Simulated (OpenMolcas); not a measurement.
# Pa³⁺ among point charges: CASSCF and CASPT2 levels and susceptibility, part 2 of 2

Aim: the splitting of the states of Pa³⁺ in the field of 6 point charges, its lowest levels with spin-orbit coupling and its magnetic susceptibility.

OpenMolcas 26.06; ANO-RCC-VDZP, DKH2, active space 2 electrons in 7 orbitals (5f), orbitals: highest spin of each parity. Surroundings: 6 point charges of -1 e arranged as a trigonal antiprism (D3d), 2.4 Å from the ion, with a polar angle of 53.1° against the regular 54.74°. The steps go on from the part before.

## 6. CASPT2: IPEA 0.25, imaginary shift 0.1 (closed shells correlated: 6s 6p)

a.inp

```
>>> COPY JOB001 $Project.JobIph
&CASPT2
Multistate=21 1 2 3 4 5 6 7 8 9 10 11 12 13 14 15 16 17 18 19 20 21
NoMult
Frozen=20 19
IPEA=0.25
Imaginary=0.1
MaxIter=60
WThr=0.0 0.3 0.05
PrWF=0.5
NoMix
>>> COPY JOB002 $Project.JobIph
&CASPT2
Multistate=28 1 2 3 4 5 6 7 8 9 10 11 12 13 14 15 16 17 18 19 20 21 22
23 24 25 26 27 28
NoMult
Frozen=20 19
IPEA=0.25
Imaginary=0.1
MaxIter=60
WThr=0.0 0.3 0.05
PrWF=0.5
NoMix
```

Output, cut to the lines that bear on the results:

```text
[...]
      Active orbitals                            0   7
[...]
      E2 (Variational):          -0.1964064836
      Total energy:          -27180.6682118461
[...]
::    CASPT2 Root  1     Total energy: -27180.66821185
::    CASPT2 Root  2     Total energy: -27180.66856459
[...]
::    CASPT2 Root 25     Total energy: -27180.59067145
::    CASPT2 Root 26     Total energy: -27180.58849970
::    CASPT2 Root 27     Total energy: -27180.58798061
::    CASPT2 Root 28     Total energy: -27180.51422692
```

Time for this run: 26 s (1 thread of Arm Neoverse N1, shared host).

SS-CASPT2: lowest energy less the reference's lowest, -0.1966 hartree; reference weights 0.867 to 0.939.

States without spin-orbit coupling:

```csv
state,degeneracy,E (cm-1),free-ion L (%)
3E,2,0,H (100)
3A2,1,46,H (98)
3E,2,838,H (99)
3A1,1,961,H (98)
3E,2,974,H (90)
3A2,1,1536,H (90)
3E,2,1781,H (98)
3A1,1,3838,F (98)
3A2,1,4114,F (99)
1E,2,4144,G (99)
3A2,1,4182,F (88)
1A2,1,4402,G (98)
3E,2,4410,F (88)
1E,2,4425,G (99)
1A1,1,4477,G (97)
3E,2,4519,F (99)
1A1,1,5870,G (99)
1E,2,6098,G (99)
1A1,1,10060,D (98)
1E,2,10605,D (97)
1E,2,11575,D (91)
1A1,1,14732,I (98)
1A2,1,14739,I (98)
1E,2,14776,I (98)
```

With spin-orbit coupling:

```json
{"E (cm-1)": "0", "Degeneracy": "1", "Label": "A1", "2S+1": "3", "J": "3.99", "abs mJ (%)": "3 (81)", "g": ""}
{"E (cm-1)": "440", "Degeneracy": "1", "Label": "A2", "2S+1": "3", "J": "4.00", "abs mJ (%)": "3 (99)", "g": ""}
{"E (cm-1)": "490", "Degeneracy": "2", "Label": "E", "2S+1": "3", "J": "4.00", "abs mJ (%)": "4 (46)", "g": "0.00 0.00 2.78"}
{"E (cm-1)": "690", "Degeneracy": "2", "Label": "E", "2S+1": "3", "J": "3.97", "abs mJ (%)": "2 (68)", "g": "0.00 0.00 0.29"}
{"E (cm-1)": "1370", "Degeneracy": "2", "Label": "E", "2S+1": "3", "J": "3.97", "abs mJ (%)": "1 (70)", "g": "0.00 0.00 2.45"}
{"E (cm-1)": "1650", "Degeneracy": "1", "Label": "A1", "2S+1": "3", "J": "3.98", "abs mJ (%)": "0 (81)", "g": ""}
{"E (cm-1)": "4810", "Degeneracy": "2", "Label": "E", "2S+1": "3", "J": "2.87", "abs mJ (%)": "2 (82)", "g": "0.00 0.00 3.75"}
{"E (cm-1)": "4820", "Degeneracy": "1", "Label": "A1", "2S+1": "3", "J": "3.14", "abs mJ (%)": "0 (70)", "g": ""}
{"E (cm-1)": "5100", "Degeneracy": "2", "Label": "E", "2S+1": "3", "J": "3.07", "abs mJ (%)": "1 (74)", "g": "0.00 0.00 1.99"}
{"E (cm-1)": "5350", "Degeneracy": "2", "Label": "E", "2S+1": "3", "J": "4.89", "abs mJ (%)": "4 (67)", "g": "0.00 0.00 5.68"}
{"E (cm-1)": "5440", "Degeneracy": "1", "Label": "A2", "2S+1": "3", "J": "4.96", "abs mJ (%)": "3 (84)", "g": ""}
{"E (cm-1)": "5760", "Degeneracy": "2", "Label": "E", "2S+1": "3", "J": "4.54", "abs mJ (%)": "5 (62)", "g": "0.00 0.00 7.36"}
{"E (cm-1)": "5780", "Degeneracy": "1", "Label": "A1", "2S+1": "3", "J": "4.31", "abs mJ (%)": "3 (70)", "g": ""}
{"E (cm-1)": "6120", "Degeneracy": "2", "Label": "E", "2S+1": "3", "J": "4.81", "abs mJ (%)": "2 (67)", "g": "0.00 0.00 4.23"}
{"E (cm-1)": "6390", "Degeneracy": "2", "Label": "E", "2S+1": "3", "J": "4.56", "abs mJ (%)": "1 (78)", "g": "0.00 0.00 2.41"}
{"E (cm-1)": "6510", "Degeneracy": "1", "Label": "A2", "2S+1": "3", "J": "4.90", "abs mJ (%)": "0 (78)", "g": ""}
{"E (cm-1)": "8360", "Degeneracy": "1", "Label": "A1", "2S+1": "3", "J": "4.28", "abs mJ (%)": "3 (77)", "g": ""}
{"E (cm-1)": "8420", "Degeneracy": "2", "Label": "E", "2S+1": "3", "J": "4.12", "abs mJ (%)": "4 (59)", "g": "0.00 0.00 5.35"}
{"E (cm-1)": "8460", "Degeneracy": "1", "Label": "A2", "2S+1": "3", "J": "4.26", "abs mJ (%)": "3 (82)", "g": ""}
{"E (cm-1)": "8740", "Degeneracy": "1", "Label": "A2", "2S+1": "3", "J": "3.22", "abs mJ (%)": "3 (97)", "g": ""}
{"E (cm-1)": "8750", "Degeneracy": "2", "Label": "E", "2S+1": "3", "J": "4.00", "abs mJ (%)": "2 (73)", "g": "0.00 0.00 1.85"}
{"E (cm-1)": "8800", "Degeneracy": "1", "Label": "A1", "2S+1": "3", "J": "3.43", "abs mJ (%)": "3 (87)", "g": ""}
{"E (cm-1)": "8940", "Degeneracy": "2", "Label": "E", "2S+1": "3", "J": "3.62", "abs mJ (%)": "1 (64)", "g": "0.00 0.00 0.40"}
{"E (cm-1)": "9180", "Degeneracy": "2", "Label": "E", "2S+1": "3", "J": "3.24", "abs mJ (%)": "2 (70)", "g": "0.00 0.00 2.63"}
```

Powder χT (cm³ K/mol): 0.01 at 2 K, 0.02 at 5 K, 0.05 at 10 K, 0.09 at 20 K, 0.23 at 50 K, 0.47 at 100 K, 0.70 at 150 K, 0.90 at 200 K, 1.07 at 250 K, 1.19 at 300 K.

## 7. The methods side by side

A. CASSCF
B. SS-CASPT2, IPEA 0.25, imaginary shift 0.1 (closed shells correlated: 6s 6p)

```
method  ground state  first state of that spin (cm-1)  first gap with spin-orbit (cm-1)  χT at 300 K
     A            3E                        3A2 39.44                             374.3         1.21
     B            3E                        3A2 46.15                             440.0         1.19
```

## 8. Summary of results

This closing draws on all 2 parts.

```
                                            quantity                                                                        value
                                              method  SS-CASPT2, IPEA 0.25, imaginary shift 0.1 (closed shells correlated: 6s 6p)
                              spin-free ground state                                               3E, 2-fold in its orbital part
first state of the same spin within the active space                                                             3A2 at 46.2 cm⁻¹
                                        lowest level                                                                    1-fold A1
                                          next level                                                                   440.0 cm⁻¹
                                         χT at 300 K                                                               1.19 cm³ K/mol
                           effective moment at 300 K                                                                      3.09 μB
```

Cost by method:

```csv
method,time of its own steps,time with the reference
A. CASSCF,17 s,17 s
"B. SS-CASPT2, IPEA 0.25, imaginary shift 0.1, +6s 6p",26 s,43 s
```

Times are of one thread on a shared host.

What this shows: The spin-free ground state (3E) comes to 100 % from free-ion H terms and keeps the highest spin of the shell. The singlets rest on orbitals optimised for another spin in at least one step, which raises them against the optimised states. CASPT2 does not keep the components of a term degenerate, and the means are used. Point charges carry no covalency, so the field is a model and not that of real ligands.
